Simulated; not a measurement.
# NaAs (singlet): RKS PBE0, RPA-PBE over a scan of the distance As1–Na2, cc-pVDZ

How well do these functionals follow the top wave-function level for NaAs (singlet) over a scan of the distance As1–Na2?

The runs use an electronic-structure code, Gaussian basis; cc-pVDZ, all electrons in the functionals, frozen cores in the correlation of double hybrids and RPA.

To be run: RKS PBE0, RPA-PBE, at 2.226 Å; 2.400 Å; 2.716 Å; 2.967 Å; 3.346 Å; 3.838 Å; 4.333 Å; 4.902 Å; 6.036 Å; 7.428 Å; 9.269 Å.

69 further runs of the same task are left out: 50 for a known fault of the program, 12 that didn't finish, 7 set aside as unsound or not needed. Runs told in other sessions of the task aren't counted.

## (1) What is computed

The geometry derives from a PBE0/def2-TZVP stationary point (not a proven minimum). One bond is set to the value named and the two fragments are kept rigid. No spin-orbit coupling is included. The filled d shell of As may be among the frozen orbitals whatever the setting's name suggests.

2 atoms, charge 0, spin multiplicity 1.

Atoms are counted from 1 here; the program's logs count them from 0.

Bond lengths: As1–Na2 2.716 Å.

No dispersion term is added.

The geometry shown and the zero of energy belong to the point 2.716 Å. The yardstick, FCI, and other wave-function levels (R restricted, U unrestricted, valence and pair active spaces) come from earlier runs.

## (2) RKS PBE0, 2.226 Å

File in.yaml:

```yaml
crystal:
  periodic: [false, false, false]
  atoms:
    - {symbol: As, position_ang: [0.000000, 0.000000, 0.000000]}
    - {symbol: Na, position_ang: [0.000000, 0.000000, 2.226000]}
basis:
  gaussian: {orbitals: cc-pVDZ}
hamiltonian: {xc: {name: PBE0}}
```

Run with:

```sh
$ dft run in.yaml --threads 1 --pin off --events-out ev --progress --plain --max-ram 2393MiB
```

The program printed:

```text
Functional definition: PBE0
  name "PBE0"
  cite "Adamo & Barone, J. Chem. Phys. 110, 6158 (1999) doi:10.1063/1.478522"
  cite "Perdew, Burke & Ernzerhof, Phys. Rev. Lett. 77, 3865 (1996) doi:10.1103/PhysRevLett.77.3865"
  parent pbe
  parameter a = 0.25
  parameter kappa = 0.804
  parameter beta = 0.06672455060314922
  exchange = (1 - a)*pbe_x(kappa = kappa, mu = beta*pi^2/3) + a*exact_x
  correlation = pbe_c(beta = beta)
496 factors; integrals over basis functions are off by at most 4.0e-4 eV
mean field evaluation 1: about -65242.6611 eV, gradient 1.1e1 eV
mean field evaluation 2: about -65242.3787 eV, gradient 1.5e1 eV
mean field evaluation 4: about -65243.4077 eV, gradient 5.5e-1 eV
mean field evaluation 8: about -65243.4227 eV, gradient 1.8e-2 eV
mean field evaluation 16: about -65243.3481 eV, gradient 4.3e0 eV
mean field -65243.42274310 eV, -2397.6515622285 hartree, gradient 3.9e-5 eV, S^2 0.000000; 2 other end points of the search recorded, 0 dependent functions left out
reference -65243.42278320 eV, -2397.6515637021 hartree; 22, 22 occupied and 23, 23 virtual orbitals, 496 factors
Total energy: -65243.42278320 eV, -2397.6515637021 hartree
```

It took 1.8 s on 1 thread of AMD EPYC 7B13, shared host.

## (3) RKS PBE0, 2.400 Å

File in.yaml:

```yaml
crystal:
  periodic: [false, false, false]
  atoms:
    - {symbol: As, position_ang: [0.000000, 0.000000, 0.000000]}
    - {symbol: Na, position_ang: [0.000000, 0.000000, 2.400000]}
basis:
  gaussian: {orbitals: cc-pVDZ}
hamiltonian: {xc: {name: PBE0}}
```

Same command.

The program printed:

```text
Functional definition: PBE0
  name "PBE0"
  cite "Adamo & Barone, J. Chem. Phys. 110, 6158 (1999) doi:10.1063/1.478522"
  cite "Perdew, Burke & Ernzerhof, Phys. Rev. Lett. 77, 3865 (1996) doi:10.1103/PhysRevLett.77.3865"
  parent pbe
  parameter a = 0.25
  parameter kappa = 0.804
  parameter beta = 0.06672455060314922
  exchange = (1 - a)*pbe_x(kappa = kappa, mu = beta*pi^2/3) + a*exact_x
  correlation = pbe_c(beta = beta)
496 factors; integrals over basis functions are off by at most 3.6e-4 eV
mean field evaluation 1: about -65243.2224 eV, gradient 1.1e1 eV
mean field evaluation 2: about -65242.8448 eV, gradient 1.5e1 eV
mean field evaluation 4: about -65243.9551 eV, gradient 5.7e-1 eV
mean field evaluation 8: about -65243.9650 eV, gradient 2.0e-2 eV
mean field evaluation 16: about -65243.8920 eV, gradient 4.2e0 eV
mean field -65243.96504442 eV, -2397.6714914344 hartree, gradient 4.4e-5 eV, S^2 0.000000; 2 other end points of the search recorded, 0 dependent functions left out
reference -65243.96508406 eV, -2397.6714928912 hartree; 22, 22 occupied and 23, 23 virtual orbitals, 496 factors
Total energy: -65243.96508406 eV, -2397.6714928912 hartree
```

Wall time 1.6 s (1 thread of AMD EPYC 7B13, shared host).

## (4) RKS PBE0, 2.716 Å

File in.yaml:

```yaml
crystal:
  periodic: [false, false, false]
  atoms:
    - {symbol: As, position_ang: [0.000000, 0.000000, 0.000000]}
    - {symbol: Na, position_ang: [0.000000, 0.000000, 2.716500]}
basis:
  gaussian: {orbitals: cc-pVDZ}
hamiltonian: {xc: {name: PBE0}}
```

Launched as before.

The program printed:

```text
Functional definition: PBE0
  name "PBE0"
  cite "Adamo & Barone, J. Chem. Phys. 110, 6158 (1999) doi:10.1063/1.478522"
  cite "Perdew, Burke & Ernzerhof, Phys. Rev. Lett. 77, 3865 (1996) doi:10.1103/PhysRevLett.77.3865"
  parent pbe
  parameter a = 0.25
  parameter kappa = 0.804
  parameter beta = 0.06672455060314922
  exchange = (1 - a)*pbe_x(kappa = kappa, mu = beta*pi^2/3) + a*exact_x
  correlation = pbe_c(beta = beta)
496 factors; integrals over basis functions are off by at most 3.2e-4 eV
mean field evaluation 1: about -65243.4825 eV, gradient 1.1e1 eV
mean field evaluation 2: about -65242.6310 eV, gradient 1.7e1 eV
mean field evaluation 4: about -65244.2422 eV, gradient 6.1e-1 eV
mean field evaluation 8: about -65244.2532 eV, gradient 4.0e-2 eV
mean field evaluation 16: about -65244.1818 eV, gradient 4.2e0 eV
mean field -65244.25316934 eV, -2397.6820798302 hartree, gradient 8.0e-5 eV, S^2 0.000000; 2 other end points of the search recorded, 0 dependent functions left out
reference -65244.25320738 eV, -2397.6820812280 hartree; 22, 22 occupied and 23, 23 virtual orbitals, 496 factors
Total energy: -65244.25320738 eV, -2397.6820812280 hartree
```

Run time: 1.6 s. Hardware: 1 thread of AMD EPYC 7B13, shared host.

## (5) RKS PBE0, 2.967 Å

File in.yaml:

```yaml
crystal:
  periodic: [false, false, false]
  atoms:
    - {symbol: As, position_ang: [0.000000, 0.000000, 0.000000]}
    - {symbol: Na, position_ang: [0.000000, 0.000000, 2.967000]}
basis:
  gaussian: {orbitals: cc-pVDZ}
hamiltonian: {xc: {name: PBE0}}
```

Same command.

The program printed:

```text
Functional definition: PBE0
  name "PBE0"
  cite "Adamo & Barone, J. Chem. Phys. 110, 6158 (1999) doi:10.1063/1.478522"
  cite "Perdew, Burke & Ernzerhof, Phys. Rev. Lett. 77, 3865 (1996) doi:10.1103/PhysRevLett.77.3865"
  parent pbe
  parameter a = 0.25
  parameter kappa = 0.804
  parameter beta = 0.06672455060314922
  exchange = (1 - a)*pbe_x(kappa = kappa, mu = beta*pi^2/3) + a*exact_x
  correlation = pbe_c(beta = beta)
496 factors; integrals over basis functions are off by at most 2.6e-4 eV
mean field evaluation 1: about -65243.3244 eV, gradient 1.1e1 eV
mean field evaluation 2: about -65241.5580 eV, gradient 2.1e1 eV
mean field evaluation 4: about -65244.1543 eV, gradient 6.6e-1 eV
mean field evaluation 8: about -65244.1656 eV, gradient 4.0e-3 eV
mean field evaluation 16: about -65244.0948 eV, gradient 4.2e0 eV
mean field -65244.16564649 eV, -2397.6788634248 hartree, gradient 1.5e-5 eV, S^2 0.000000; 2 other end points of the search recorded, 0 dependent functions left out
reference -65244.16568241 eV, -2397.6788647446 hartree; 22, 22 occupied and 23, 23 virtual orbitals, 496 factors
Total energy: -65244.16568241 eV, -2397.6788647446 hartree
```

It took 1.5 s on 1 thread of AMD EPYC 7B13, shared host.

From 2.716 Å: +8.4 kJ/mol.

## (6) RKS PBE0, 3.346 Å

File in.yaml:

```yaml
crystal:
  periodic: [false, false, false]
  atoms:
    - {symbol: As, position_ang: [0.000000, 0.000000, 0.000000]}
    - {symbol: Na, position_ang: [0.000000, 0.000000, 3.346000]}
basis:
  gaussian: {orbitals: cc-pVDZ}
hamiltonian: {xc: {name: PBE0}}
```

Same command.

The program printed:

```text
Functional definition: PBE0
  name "PBE0"
  cite "Adamo & Barone, J. Chem. Phys. 110, 6158 (1999) doi:10.1063/1.478522"
  cite "Perdew, Burke & Ernzerhof, Phys. Rev. Lett. 77, 3865 (1996) doi:10.1103/PhysRevLett.77.3865"
  parent pbe
  parameter a = 0.25
  parameter kappa = 0.804
  parameter beta = 0.06672455060314922
  exchange = (1 - a)*pbe_x(kappa = kappa, mu = beta*pi^2/3) + a*exact_x
  correlation = pbe_c(beta = beta)
496 factors; integrals over basis functions are off by at most 3.6e-4 eV
mean field evaluation 1: about -65242.8051 eV, gradient 1.1e1 eV
mean field evaluation 2: about -65237.5425 eV, gradient 3.0e1 eV
mean field evaluation 4: about -65243.8165 eV, gradient 8.5e-1 eV
mean field evaluation 8: about -65243.8339 eV, gradient 4.0e-2 eV
mean field evaluation 16: about -65243.7629 eV, gradient 4.2e0 eV
mean field -65243.83391702 eV, -2397.6666725914 hartree, gradient 4.3e-5 eV, S^2 0.000000; 2 other end points of the search recorded, 0 dependent functions left out
reference -65243.83395071 eV, -2397.6666738297 hartree; 22, 22 occupied and 23, 23 virtual orbitals, 496 factors
Total energy: -65243.83395071 eV, -2397.6666738297 hartree
```

It took 1.5 s on 1 thread of AMD EPYC 7B13, shared host.

From 2.716 Å: +40.5 kJ/mol.

## (7) RKS PBE0, 3.838 Å

File in.yaml:

```yaml
crystal:
  periodic: [false, false, false]
  atoms:
    - {symbol: As, position_ang: [0.000000, 0.000000, 0.000000]}
    - {symbol: Na, position_ang: [0.000000, 0.000000, 3.838000]}
basis:
  gaussian: {orbitals: cc-pVDZ}
hamiltonian: {xc: {name: PBE0}}
```

The command is unchanged.

The program printed (excerpt; [...] marks lines left out):

```text
Functional definition: PBE0
  name "PBE0"
  cite "Adamo & Barone, J. Chem. Phys. 110, 6158 (1999) doi:10.1063/1.478522"
  cite "Perdew, Burke & Ernzerhof, Phys. Rev. Lett. 77, 3865 (1996) doi:10.1103/PhysRevLett.77.3865"
  parent pbe
[...]
496 factors; integrals over basis functions are off by at most 3.2e-4 eV
[...]
mean field -65243.33401889 eV, -2397.6483016740 hartree, gradient 3.0e-5 eV, S^2 0.000000; 3 other end points of the search recorded, 0 dependent functions left out
reference -65243.33405173 eV, -2397.6483028808 hartree; 22, 22 occupied and 23, 23 virtual orbitals, 496 factors
Total energy: -65243.33405173 eV, -2397.6483028808 hartree
```

Run time: 1.6 s. Hardware: 1 thread of AMD EPYC 7B13, shared host.

From 2.716 Å: +88.7 kJ/mol.

## (8) RKS PBE0, 4.333 Å

File in.yaml:

```yaml
crystal:
  periodic: [false, false, false]
  atoms:
    - {symbol: As, position_ang: [0.000000, 0.000000, 0.000000]}
    - {symbol: Na, position_ang: [0.000000, 0.000000, 4.333000]}
basis:
  gaussian: {orbitals: cc-pVDZ}
hamiltonian: {xc: {name: PBE0}}
```

Launched as before.

The program printed (excerpt; [...] marks lines left out):

```text
Functional definition: PBE0
  name "PBE0"
  cite "Adamo & Barone, J. Chem. Phys. 110, 6158 (1999) doi:10.1063/1.478522"
  cite "Perdew, Burke & Ernzerhof, Phys. Rev. Lett. 77, 3865 (1996) doi:10.1103/PhysRevLett.77.3865"
  parent pbe
[...]
496 factors; integrals over basis functions are off by at most 3.4e-4 eV
[...]
mean field -65242.89157907 eV, -2397.6320423107 hartree, gradient 3.0e-5 eV, S^2 0.000000; 4 other end points of the search recorded, 0 dependent functions left out
reference -65242.89161171 eV, -2397.6320435100 hartree; 22, 22 occupied and 23, 23 virtual orbitals, 496 factors
Total energy: -65242.89161171 eV, -2397.6320435100 hartree
```

It took 2.1 s on 1 thread of AMD EPYC 7B13, shared host.

From 2.716 Å: +131.4 kJ/mol.

## (9) RKS PBE0, 4.902 Å

File in.yaml:

```yaml
crystal:
  periodic: [false, false, false]
  atoms:
    - {symbol: As, position_ang: [0.000000, 0.000000, 0.000000]}
    - {symbol: Na, position_ang: [0.000000, 0.000000, 4.902000]}
basis:
  gaussian: {orbitals: cc-pVDZ}
hamiltonian: {xc: {name: PBE0}}
```

Same command.

The program printed (excerpt; [...] marks lines left out):

```text
Functional definition: PBE0
  name "PBE0"
  cite "Adamo & Barone, J. Chem. Phys. 110, 6158 (1999) doi:10.1063/1.478522"
  cite "Perdew, Burke & Ernzerhof, Phys. Rev. Lett. 77, 3865 (1996) doi:10.1103/PhysRevLett.77.3865"
  parent pbe
[...]
496 factors; integrals over basis functions are off by at most 4.1e-4 eV
[...]
mean field -65242.49489427 eV, -2397.6174644130 hartree, gradient 2.3e-5 eV, S^2 0.000000; 3 other end points of the search recorded, 0 dependent functions left out
reference -65242.49492665 eV, -2397.6174656028 hartree; 22, 22 occupied and 23, 23 virtual orbitals, 496 factors
Total energy: -65242.49492665 eV, -2397.6174656028 hartree
```

Run time: 1.9 s. Hardware: 1 thread of AMD EPYC 7B13, shared host.

From 2.716 Å: +169.6 kJ/mol.

## (10) RKS PBE0, 6.036 Å

File in.yaml:

```yaml
crystal:
  periodic: [false, false, false]
  atoms:
    - {symbol: As, position_ang: [0.000000, 0.000000, 0.000000]}
    - {symbol: Na, position_ang: [0.000000, 0.000000, 6.036000]}
basis:
  gaussian: {orbitals: cc-pVDZ}
hamiltonian: {xc: {name: PBE0}}
```

Same command.

The program printed (excerpt; [...] marks lines left out):

```text
Functional definition: PBE0
  name "PBE0"
  cite "Adamo & Barone, J. Chem. Phys. 110, 6158 (1999) doi:10.1063/1.478522"
  cite "Perdew, Burke & Ernzerhof, Phys. Rev. Lett. 77, 3865 (1996) doi:10.1103/PhysRevLett.77.3865"
  parent pbe
[...]
496 factors; integrals over basis functions are off by at most 1.9e-4 eV
[...]
mean field -65242.00427029 eV, -2397.5994343144 hartree, gradient 2.4e-6 eV, S^2 0.000000; 3 other end points of the search recorded, 0 dependent functions left out
reference -65242.00430197 eV, -2397.5994354785 hartree; 22, 22 occupied and 23, 23 virtual orbitals, 496 factors
Total energy: -65242.00430197 eV, -2397.5994354785 hartree
```

Run time: 2.1 s. Hardware: 1 thread of AMD EPYC 7B13, shared host.

From 2.716 Å: +217.0 kJ/mol.

## (11) RKS PBE0, 7.428 Å

File in.yaml:

```yaml
crystal:
  periodic: [false, false, false]
  atoms:
    - {symbol: As, position_ang: [0.000000, 0.000000, 0.000000]}
    - {symbol: Na, position_ang: [0.000000, 0.000000, 7.428000]}
basis:
  gaussian: {orbitals: cc-pVDZ}
hamiltonian: {xc: {name: PBE0}}
```

Launched as before.

The program printed (excerpt; [...] marks lines left out):

```text
Functional definition: PBE0
  name "PBE0"
  cite "Adamo & Barone, J. Chem. Phys. 110, 6158 (1999) doi:10.1063/1.478522"
  cite "Perdew, Burke & Ernzerhof, Phys. Rev. Lett. 77, 3865 (1996) doi:10.1103/PhysRevLett.77.3865"
  parent pbe
[...]
496 factors; integrals over basis functions are off by at most 2.0e-4 eV
[...]
mean field -65241.73056429 eV, -2397.5893758042 hartree, gradient 8.9e-6 eV, S^2 0.000000; 3 other end points of the search recorded, 0 dependent functions left out
reference -65241.73059621 eV, -2397.5893769774 hartree; 22, 22 occupied and 23, 23 virtual orbitals, 496 factors
Total energy: -65241.73059621 eV, -2397.5893769774 hartree
```

Wall time 2.3 s (1 thread of AMD EPYC 7B13, shared host).

From 2.716 Å: +243.4 kJ/mol.

## (12) RKS PBE0, 9.269 Å

File in.yaml:

```yaml
crystal:
  periodic: [false, false, false]
  atoms:
    - {symbol: As, position_ang: [0.000000, 0.000000, 0.000000]}
    - {symbol: Na, position_ang: [0.000000, 0.000000, 9.269000]}
basis:
  gaussian: {orbitals: cc-pVDZ}
hamiltonian: {xc: {name: PBE0}}
```

The command is unchanged.

The program printed (excerpt; [...] marks lines left out):

```text
Functional definition: PBE0
  name "PBE0"
  cite "Adamo & Barone, J. Chem. Phys. 110, 6158 (1999) doi:10.1063/1.478522"
  cite "Perdew, Burke & Ernzerhof, Phys. Rev. Lett. 77, 3865 (1996) doi:10.1103/PhysRevLett.77.3865"
  parent pbe
[...]
496 factors; integrals over basis functions are off by at most 8.5e-5 eV
[...]
mean field -65241.58994224 eV, -2397.5842080393 hartree, gradient 3.4e-6 eV, S^2 0.000000; 3 other end points of the search recorded, 0 dependent functions left out
reference -65241.58997715 eV, -2397.5842093223 hartree; 22, 22 occupied and 23, 23 virtual orbitals, 496 factors
Total energy: -65241.58997715 eV, -2397.5842093223 hartree
```

Wall time 2.4 s (1 thread of AMD EPYC 7B13, shared host).

From 2.716 Å: +257.0 kJ/mol.

## (13) RPA-PBE, 2.226 Å

File in.yaml:

```yaml
crystal:
  periodic: [false, false, false]
  atoms:
    - {symbol: As, position_ang: [0.000000, 0.000000, 0.000000]}
    - {symbol: Na, position_ang: [0.000000, 0.000000, 2.226000]}
basis:
  gaussian: {orbitals: cc-pVDZ}
magnetization: {spin_polarized: true, initial_magnetization: 0}
hamiltonian: {xc: {name: PBE}}
correlation: {method: rpa, electrons: outside_noble_gas}
```

The command is unchanged.

The program printed (excerpt; [...] marks lines left out):

```text
Functional definition: PBE
  name "PBE"
  cite "Perdew, Burke & Ernzerhof, Phys. Rev. Lett. 77, 3865 (1996) doi:10.1103/PhysRevLett.77.3865"
  parent pbe
[...]
496 factors; integrals over basis functions are off by at most 4.0e-4 eV
[...]
mean field -65242.25106949 eV, -2397.6085040178 hartree, gradient 1.7e-6 eV, S^2 1.004301; 14 other end points of the search recorded, 0 dependent functions left out
19 core orbitals not correlated: weight in the atoms' cores, before any rotation towards them, 0.998 or more for the frozen orbitals, at most 0.001 for the correlated occupied ones
reference -65197.28649732 eV, -2395.9560864684 hartree; 3, 3 occupied and 23, 23 virtual orbitals, 496 factors
Total energy: -65201.52154443 eV, -2396.1117215791 hartree
```

Wall time 14 s (1 thread of AMD EPYC 7B13, shared host).

From the report: ⟨S²⟩ of the determinant 1.004 (pure singlet: 0.00). The determinant of RPA-PBE (⟨S²⟩ 1.00) is far from a pure spin state, so its energy mixes those of several spin states; that is harmless only where they are near-degenerate.

## (14) RPA-PBE, 2.400 Å

in.yaml, as its differences from that of step 13:

```diff
@@ -4,3 +4,3 @@
     - {symbol: As, position_ang: [0.000000, 0.000000, 0.000000]}
-    - {symbol: Na, position_ang: [0.000000, 0.000000, 2.226000]}
+    - {symbol: Na, position_ang: [0.000000, 0.000000, 2.400000]}
 basis:
```

Same command.

The program printed (excerpt; [...] marks lines left out):

```text
Functional definition: PBE
  name "PBE"
  cite "Perdew, Burke & Ernzerhof, Phys. Rev. Lett. 77, 3865 (1996) doi:10.1103/PhysRevLett.77.3865"
  parent pbe
[...]
496 factors; integrals over basis functions are off by at most 3.6e-4 eV
[...]
mean field -65242.78239332 eV, -2397.6280298082 hartree, gradient 2.9e-6 eV, S^2 1.004200; 14 other end points of the search recorded, 0 dependent functions left out
19 core orbitals not correlated: weight in the atoms' cores, before any rotation towards them, 0.999 or more for the frozen orbitals, at most 0.001 for the correlated occupied ones
reference -65197.90237546 eV, -2395.9787195727 hartree; 3, 3 occupied and 23, 23 virtual orbitals, 496 factors
Total energy: -65202.13295600 eV, -2396.1341905401 hartree
```

Run time: 14 s. Hardware: 1 thread of AMD EPYC 7B13, shared host.

From the report: ⟨S²⟩ of the determinant 1.004 (pure singlet: 0.00). The determinant of RPA-PBE (⟨S²⟩ 1.00) is far from a pure spin state, so its energy mixes those of several spin states; that is harmless only where they are near-degenerate.

## (15) RPA-PBE, 2.716 Å

in.yaml, as its differences from that of step 14:

```diff
@@ -4,3 +4,3 @@
     - {symbol: As, position_ang: [0.000000, 0.000000, 0.000000]}
-    - {symbol: Na, position_ang: [0.000000, 0.000000, 2.400000]}
+    - {symbol: Na, position_ang: [0.000000, 0.000000, 2.716500]}
 basis:
```

Launched as before.

The program printed (excerpt; [...] marks lines left out):

```text
Functional definition: PBE
  name "PBE"
  cite "Perdew, Burke & Ernzerhof, Phys. Rev. Lett. 77, 3865 (1996) doi:10.1103/PhysRevLett.77.3865"
  parent pbe
[...]
496 factors; integrals over basis functions are off by at most 3.2e-4 eV
[...]
mean field -65243.08361348 eV, -2397.6390994450 hartree, gradient 3.8e-6 eV, S^2 1.004095; 14 other end points of the search recorded, 0 dependent functions left out
19 core orbitals not correlated: weight in the atoms' cores, before any rotation towards them, 1.000 or more for the frozen orbitals, at most 0.000 for the correlated occupied ones
reference -65198.25370416 eV, -2395.9916306641 hartree; 3, 3 occupied and 23, 23 virtual orbitals, 496 factors
Total energy: -65202.52699289 eV, -2396.1486711284 hartree
```

It took 14 s on 1 thread of AMD EPYC 7B13, shared host.

From the report: ⟨S²⟩ of the determinant 1.004 (pure singlet: 0.00). The determinant of RPA-PBE (⟨S²⟩ 1.00) is far from a pure spin state, so its energy mixes those of several spin states; that is harmless only where they are near-degenerate.

## (16) RPA-PBE, 2.967 Å

in.yaml, as its differences from that of step 15:

```diff
@@ -4,3 +4,3 @@
     - {symbol: As, position_ang: [0.000000, 0.000000, 0.000000]}
-    - {symbol: Na, position_ang: [0.000000, 0.000000, 2.716500]}
+    - {symbol: Na, position_ang: [0.000000, 0.000000, 2.967000]}
 basis:
```

Launched as before.

The program printed (excerpt; [...] marks lines left out):

```text
Functional definition: PBE
  name "PBE"
  cite "Perdew, Burke & Ernzerhof, Phys. Rev. Lett. 77, 3865 (1996) doi:10.1103/PhysRevLett.77.3865"
  parent pbe
[...]
496 factors; integrals over basis functions are off by at most 2.6e-4 eV
[...]
mean field -65243.02281219 eV, -2397.6368650388 hartree, gradient 3.9e-6 eV, S^2 1.004065; 15 other end points of the search recorded, 0 dependent functions left out
19 core orbitals not correlated: weight in the atoms' cores, before any rotation towards them, 1.000 or more for the frozen orbitals, at most 0.000 for the correlated occupied ones
reference -65198.18195974 eV, -2395.9889941054 hartree; 3, 3 occupied and 23, 23 virtual orbitals, 496 factors
Total energy: -65202.51412069 eV, -2396.1481980840 hartree
```

It took 14 s on 1 thread of AMD EPYC 7B13, shared host.

From the report: ⟨S²⟩ of the determinant 1.004 (pure singlet: 0.00). The determinant of RPA-PBE (⟨S²⟩ 1.00) is far from a pure spin state, so its energy mixes those of several spin states; that is harmless only where they are near-degenerate.

From 2.716 Å: +1.2 kJ/mol.

(Continued in part 2 of 2.)
